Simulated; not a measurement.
# Sr2CuO3: magnetic states, part 2 of 2

The task, for Sr2CuO3: compare magnetic states.

DFT LDA, scalar-relativistic, plane waves, PAW. The steps go on from the part before.

## (3) Single point: total moment held at 2 μB

File input.yaml:

```yaml
crystal:
  lattice:
    - [3.499, 0.0, 0.0]
    - [0.0, 7.828, 0.0]
    - [1.7495, 1.957, 6.3545]
  atoms:
    - { symbol: Sr, position: [0.3524, 0.4262, 0.2952] }
    - { symbol: Sr, position: [0.3524, 0.9262, 0.2952] }
    - { symbol: Sr, position: [0.6476, 0.0738, 0.7048] }
    - { symbol: Sr, position: [0.6476, 0.5738, 0.7048] }
    - { symbol: Cu, position: [0.0, 0.25, 0.0], spin: 1.0 }
    - { symbol: Cu, position: [0.0, 0.75, 0.0], spin: 1.0 }
    - { symbol: O, position: [0.154, 0.327, 0.692] }
    - { symbol: O, position: [0.154, 0.827, 0.692] }
    - { symbol: O, position: [0.846, 0.173, 0.308] }
    - { symbol: O, position: [0.846, 0.673, 0.308] }
    - { symbol: O, position: [0.0, 0.0, 0.0] }
    - { symbol: O, position: [0.0, 0.5, 0.0] }
magnetization:
  spin_polarized: true
  initial_magnetization: 2
  spin_locking: { lock_magnetization: hard }
scf:
  occupations: { method: gaussian, width: 0.02 }
output:
  forces: true
  stress: true
  eigenvalues: true
  populations: true
hamiltonian:
  xc: lda
kpoints:
  mp_grid: { grid: [8, 4, 4] }
```

Launch:

```sh
> dft run input.yaml --threads 4 --pin off --max-ram 8192MiB --backend cpu --events-out ev --progress --plain --runs-dir out
```

Standard output, shortened:

```text
Warning: crystal.symmetry: narrowed to the stabiliser of the k-point mesh — unitary ops 8 → 4; excluded 4 operations that carry a point of the 8×4×4 mesh (shift [0, 0, 0]) off the mesh (the run samples exactly the mesh kpoints.mp_grid names, as under crystal.symmetry.detect: false, and [...]
Warning: output.stress: scf.convergence.dr2_threshold = 1e-7 eV (the SCF's general default) is looser than the 1.2e-9 eV advised for a printed stress (1e-10 eV for each atom of the cell: 12). What an SCF threshold leaves in a stress goes as its square root, and in the free energy as the [...]
Warning: RAYON_NUM_THREADS=4 ignored (pool sized by the plan → 4); use --threads N
[...]
Pseudopotentials: kind: paw
Pseudopotential: Sr, paw, valence charge 10, recommended cutoff 420 eV (normal), Sr.paw
Pseudopotential: Cu, paw, valence charge 19, recommended cutoff 420 eV (normal), Cu.paw
Pseudopotential: O, paw, valence charge 6, recommended cutoff 420 eV (normal), O.paw
Functional definition: SPW92
[...]
Crystal: 12 atoms, lattice volume = 174.051 Å³
Basis set: ecut = 420 eV, 3407 PW (Γ)
[...]
Fermi energy:    9.468688 (↑ 10.580794, ↓ 8.718280) eV
[...]
--- Forces (eV/Å), atoms counted from 1 ---
  atom   1  Sr     0.00000839     0.00001747    -0.11736515
  atom   2  Sr     0.00000839     0.00001747    -0.11736515
  atom   3  Sr    -0.00000839    -0.00001747     0.11736515
  atom   4  Sr    -0.00000839    -0.00001747     0.11736515
  atom   5  Cu     0.00000000     0.00000000     0.00000000
  atom   6  Cu     0.00000000     0.00000000     0.00000000
  atom   7  O      0.00000362     0.00001079    -0.13507895
  atom   8  O      0.00000362     0.00001079    -0.13507895
[...]
--- Stress (GPa, compression-positive) ---
       -4.804102      -0.000034       0.000120
       -0.000034      -6.489282      -0.000360
        0.000120      -0.000360      -6.073938
  P = ⅓ Tr σ = -5.7891 GPa (-57.891 kbar)
--- Band table (eV; the first three rows and the last of 136) ---
[...]
--- Löwdin populations: 12 sites ---
  site symbol       q [e]    m [muB]
     0     Sr      8.3468    -0.0001
     1     Sr      8.3468    -0.0001
     2     Sr      8.3468    -0.0001
     3     Sr      8.3468    -0.0001
     4     Cu     18.0602     0.4730
     5     Cu     18.0602     0.4730
     6      O      7.1847     0.1527
     7      O      7.1847     0.1527
     8      O      7.1847     0.1527
     9      O      7.1847     0.1527
    10      O      7.1264     0.2214
    11      O      7.1264     0.2214
  spilling = 0.013164 (of n_electrons = 114.000000)
```

It took 33 s on 4 threads of Intel Xeon 6975P-C (Granite Rapids), shared host; peak memory 1.3 GiB.

By site:

```csv
atom,moment in the atom's sphere (μB),Löwdin electrons
Sr1,0.00,8.35
Sr2,0.00,8.35
Sr3,0.00,8.35
Sr4,0.00,8.35
Cu5,0.54,18.06
Cu6,0.54,18.06
O7,0.12,7.18
O8,0.12,7.18
O9,0.12,7.18
O10,0.12,7.18
O11,0.17,7.13
O12,0.17,7.13
```

The Löwdin counts miss 1.50 of the 114 electrons, which the atomic orbitals do not span, so they are no charges.

## (4) Single point: no spin

input.yaml: that of step 3 with these lines changed.

```diff
@@ -10,4 +10,4 @@
     - { symbol: Sr, position: [0.6476, 0.5738, 0.7048] }
-    - { symbol: Cu, position: [0.0, 0.25, 0.0], spin: 1.0 }
-    - { symbol: Cu, position: [0.0, 0.75, 0.0], spin: 1.0 }
+    - { symbol: Cu, position: [0.0, 0.25, 0.0] }
+    - { symbol: Cu, position: [0.0, 0.75, 0.0] }
     - { symbol: O, position: [0.154, 0.327, 0.692] }
@@ -18,6 +18,2 @@
     - { symbol: O, position: [0.0, 0.5, 0.0] }
-magnetization:
-  spin_polarized: true
-  initial_magnetization: 2
-  spin_locking: { lock_magnetization: hard }
 scf:
@@ -28,3 +24,2 @@
   eigenvalues: true
-  populations: true
 hamiltonian:
```

Launch:

```sh
> dft run input.yaml --threads 4 --pin off --max-ram 8192MiB --backend cpu --events-out ev --progress --plain --runs-dir out
```

Standard output, shortened:

```text
Warning: crystal.symmetry: narrowed to the stabiliser of the k-point mesh — unitary ops 8 → 4; excluded 4 operations that carry a point of the 8×4×4 mesh (shift [0, 0, 0]) off the mesh (the run samples exactly the mesh kpoints.mp_grid names, as under crystal.symmetry.detect: false, and [...]
Warning: RAYON_NUM_THREADS=4 ignored (pool sized by the plan → 4); use --threads N
[...]
[... 5 set-up lines as earlier in the session ...]
[...]
Crystal: 12 atoms, lattice volume = 174.051 Å³
Basis set: ecut = 420 eV, 3407 PW (Γ)
Bands: 69, of which v1, the nominal top of the filled ones, is band 57 counted from 1 (56 counted from 0)
Symmetry: 4 space group operations
k-points: 68 of 128
[...]
SCF iter   1: F=—  HF=-30231.627465 eV  |F-HF|=—  |Δ(HF+E_count)|=         —  Δρ=1.76e-2  dr2=4.65e-1  ethr=1.77e-3  ⟨swp⟩=7.9  Hψ=21772  notcnv=0  defer=53
[...]
SCF iter  11: F=-30231.516060 eV  HF=-30231.516060 eV  |F-HF|=3.50e-8  |Δ(HF+E_count)|=   3.20e-8  Δρ=4.97e-6  dr2=3.85e-8  ethr=8.77e-11  ⟨swp⟩=12.0  Hψ=23482  notcnv=0
[...]
SCF converged after 11 iterations
Free energy (F): -30231.516060 eV
[...]
E sigma→0 (E₀):  -30231.514865 eV
Entropy (-TS):   -0.002390 eV (-0.199 meV/atom)
Fermi energy:    9.931719 eV
[...]
--- Forces (eV/Å), atoms counted from 1 ---
  atom   1  Sr    -0.00040567    -0.00000022    -0.19455860
  atom   2  Sr    -0.00040567    -0.00000022    -0.19455860
  atom   3  Sr     0.00040567     0.00000022     0.19455860
  atom   4  Sr     0.00040567     0.00000022     0.19455860
  atom   5  Cu     0.00000000     0.00000000     0.00000000
  atom   6  Cu     0.00000000     0.00000000     0.00000000
  atom   7  O      0.00086653    -0.00000777     0.17445851
  atom   8  O      0.00086653    -0.00000777     0.17445851
[...]
--- Stress (GPa, compression-positive) ---
       -4.826399      -0.000008       0.002142
       -0.000008      -6.658759      -0.000134
        0.002142      -0.000134      -8.748684
  P = ⅓ Tr σ = -6.7446 GPa (-67.446 kbar)
--- Band table (eV; the first three rows and the last of 68) ---
[...]
```

Run time: 9.8 s. Hardware: 4 threads of Intel Xeon 6975P-C (Granite Rapids), shared host; peak memory 0.95 GiB.

## (5) Single point: moments ++

input.yaml: that of step 4 with these lines changed.

```diff
@@ -10,4 +10,4 @@
     - { symbol: Sr, position: [0.6476, 0.5738, 0.7048] }
-    - { symbol: Cu, position: [0.0, 0.25, 0.0] }
-    - { symbol: Cu, position: [0.0, 0.75, 0.0] }
+    - { symbol: Cu, position: [0.0, 0.25, 0.0], spin: 1.0 }
+    - { symbol: Cu, position: [0.0, 0.75, 0.0], spin: 1.0 }
     - { symbol: O, position: [0.154, 0.327, 0.692] }
@@ -18,2 +18,4 @@
     - { symbol: O, position: [0.0, 0.5, 0.0] }
+magnetization:
+  spin_polarized: true
 scf:
@@ -23,3 +25,7 @@
   stress: true
-  eigenvalues: true
+  populations: true
+  write_density: true
+  write_potential: true
+  elf: true
+  volumetric_format: npy
 hamiltonian:
```

Launch:

```sh
> dft run input.yaml --threads 4 --pin off --max-ram 8192MiB --backend cpu --events-out ev --progress --plain --runs-dir out
```

Standard output, shortened:

```text
Warning: crystal.symmetry: narrowed to the stabiliser of the k-point mesh — unitary ops 8 → 4; excluded 4 operations that carry a point of the 8×4×4 mesh (shift [0, 0, 0]) off the mesh (the run samples exactly the mesh kpoints.mp_grid names, as under crystal.symmetry.detect: false, and [...]
Warning: RAYON_NUM_THREADS=4 ignored (pool sized by the plan → 4); use --threads N
[...]
[... 5 set-up lines as earlier in the session ...]
[...]
Crystal: 12 atoms, lattice volume = 174.051 Å³
Basis set: ecut = 420 eV, 3407 PW (Γ)
Bands: 70, of which v1, the nominal top of the filled ones, is band 57 counted from 1 (56 counted from 0)
[... 1 set-up line as earlier in the session ...]
k-points: 68 of 128
[...]
Starting moments: Σ|m| = 2 μB on 2 of 12 sites
[...]
  atom   2  Sr     0.00000624    -0.00000002    -0.18174438
  atom   3  Sr    -0.00000624     0.00000002     0.18174438
  atom   4  Sr    -0.00000624     0.00000002     0.18174438
  atom   5  Cu     0.00000000     0.00000000     0.00000000
  atom   6  Cu     0.00000000     0.00000000     0.00000000
  atom   7  O     -0.00002098    -0.00000793     0.17519689
  atom   8  O     -0.00002098    -0.00000793     0.17519689
[...]
--- Stress (GPa, compression-positive) ---
       -4.793882      -0.000008      -0.000018
       -0.000008      -6.612592      -0.000135
       -0.000018      -0.000135      -8.855119
  P = ⅓ Tr σ = -6.7539 GPa (-67.539 kbar)
--- Band table (eV; the first three rows and the last of 136) ---
[...]
--- Löwdin populations: 12 sites ---
  site symbol       q [e]    m [muB]
     0     Sr      8.3442     0.0000
     1     Sr      8.3442     0.0000
     2     Sr      8.3442     0.0000
     3     Sr      8.3442     0.0000
     4     Cu     18.1094     0.1150
     5     Cu     18.1094     0.1150
     6      O      7.1776     0.0350
     7      O      7.1776     0.0350
     8      O      7.1776     0.0350
     9      O      7.1776     0.0350
    10      O      7.1059     0.0630
    11      O      7.1059     0.0630
  spilling = 0.013000 (of n_electrons = 114.000000)
```

Run time: 34 s. Hardware: 4 threads of Intel Xeon 6975P-C (Granite Rapids), shared host; peak memory 1.3 GiB.

Per atom:

```csv
atom,moment in the atom's sphere (μB),Löwdin electrons
Sr1,0.00,8.34
Sr2,0.00,8.34
Sr3,0.00,8.34
Sr4,0.00,8.34
Cu5,0.14,18.11
Cu6,0.14,18.11
O7,0.03,7.18
O8,0.03,7.18
O9,0.03,7.18
O10,0.03,7.18
O11,0.05,7.11
O12,0.05,7.11
```

The Löwdin counts miss 1.48 of the 114 electrons, which the atomic orbitals do not span, so they are no charges.

Density in a lattice plane of the grid's cell (edges 7.83 and 6.88 Å, at 0.000 of the third edge), which holds Cu and O.

Ten even steps from '0' (0.05 e/Å³) to '9' (69.81 e/Å³):
```
000000210000000000210000
000000000000000000000000
000000000000000000000000
000000000000000000000000
000000000000000000000000
000000000000000000000000
000000000000000000000000
000000000000000000000000
000000000000000000000000
000000000000000000000000
000000000000000000000000
000000000000000000000000
000000000000000000000000
000000000000000000000000
000000000000000000000000
000000000000000000000000
000001200000000001200000
100003930000100003930000
```
Columns run along the first of these edges and rows up along the second, over one cell in 24 and 18 even steps from the bottom left corner. Atoms in the plane (fractional): Cu at (0.25, 0.00), Cu at (0.75, 0.00), O at (0.00, 0.00), O at (0.50, 0.00).

ELF in the same plane.

Values, 10 rows by 12 columns:
```
0.83 0.72 0.12 0.19 0.16 0.27 0.83 0.72 0.12 0.19 0.16 0.27
0.06 0.07 0.11 0.63 0.68 0.19 0.06 0.07 0.11 0.63 0.68 0.19
0.07 0.22 0.09 0.79 0.82 0.67 0.07 0.22 0.09 0.79 0.82 0.67
0.07 0.26 0.10 0.31 0.72 0.59 0.07 0.26 0.10 0.31 0.72 0.59
0.03 0.06 0.06 0.03 0.06 0.06 0.03 0.06 0.06 0.03 0.06 0.06
0.07 0.59 0.72 0.31 0.10 0.26 0.07 0.59 0.72 0.31 0.10 0.26
0.07 0.67 0.82 0.79 0.09 0.22 0.07 0.67 0.82 0.79 0.09 0.22
0.06 0.19 0.68 0.63 0.11 0.07 0.06 0.19 0.68 0.63 0.11 0.07
0.83 0.27 0.16 0.19 0.12 0.72 0.83 0.27 0.16 0.19 0.12 0.72
0.21 0.71 0.20 0.93 0.20 0.71 0.21 0.71 0.20 0.93 0.20 0.71
```
Columns run along the first of these edges and rows up along the second, over one cell in 12 and 10 even steps from the bottom left corner. Atoms in the plane (fractional): Cu at (0.25, 0.00), Cu at (0.75, 0.00), O at (0.00, 0.00), O at (0.50, 0.00).

Both are smooth fields of the valence electrons: close to the nuclei they are not physical.

Spin density (up less down) in a lattice plane of the grid's cell (edges 7.83 and 6.88 Å, at 0.000 of the third edge), which holds Cu and O.

Values in e/Å³, 10 rows by 12 columns:
```
0.00 0.01 0.00 0.04 0.00 0.00 0.00 0.01 0.00 0.04 0.00 0.00
0.00 0.00 0.00 0.00 0.00 0.00 0.00 0.00 0.00 0.00 0.00 0.00
0.00 0.00 0.00 0.00 0.01 0.00 0.00 0.00 0.00 0.00 0.01 0.00
0.00 0.00 0.00 0.00 0.00 0.00 0.00 0.00 0.00 0.00 0.00 0.00
0.00 0.00 0.00 0.00 0.00 0.00 0.00 0.00 0.00 0.00 0.00 0.00
0.00 0.00 0.00 0.00 0.00 0.00 0.00 0.00 0.00 0.00 0.00 0.00
0.00 0.00 0.01 0.00 0.00 0.00 0.00 0.00 0.01 0.00 0.00 0.00
0.00 0.00 0.00 0.00 0.00 0.00 0.00 0.00 0.00 0.00 0.00 0.00
0.00 0.00 0.00 0.04 0.00 0.01 0.00 0.00 0.00 0.04 0.00 0.01
0.09 0.03 0.09 0.63 0.09 0.03 0.09 0.03 0.09 0.63 0.09 0.03
```
Columns run along the first of these edges and rows up along the second, over one cell in 12 and 10 even steps from the bottom left corner. Atoms in the plane (fractional): Cu at (0.25, 0.00), Cu at (0.75, 0.00), O at (0.00, 0.00), O at (0.50, 0.00).

Outside the cores ELF peaks at 0.86 in the shell around O, 0.6 Å from O; 0.86 beside O, off the lines to its neighbours, 0.6 Å from O.

## (6) Results

The summary covers parts 1 to 2.

```
step  volume (Å³/atom)  pressure (GPa)  energy above the lowest (meV/atom)  gap on the mesh (eV)  moment (μB/cell)  largest site moment (μB)   time
   2             14.50            -6.7                                 0.0                  0.15              0.00                      0.22   20 s
   3             14.50            -5.8                                67.5                  0.00              2.00                      0.54   33 s
   4             14.50            -6.7                                 1.8                  0.00              0.00                      0.00  9.8 s
   5             14.50            -6.8                                 1.0                  0.00              0.50                      0.14   34 s
```

**Reading.** Other magnetic orders or occupations could lie lower; they were not searched in full.
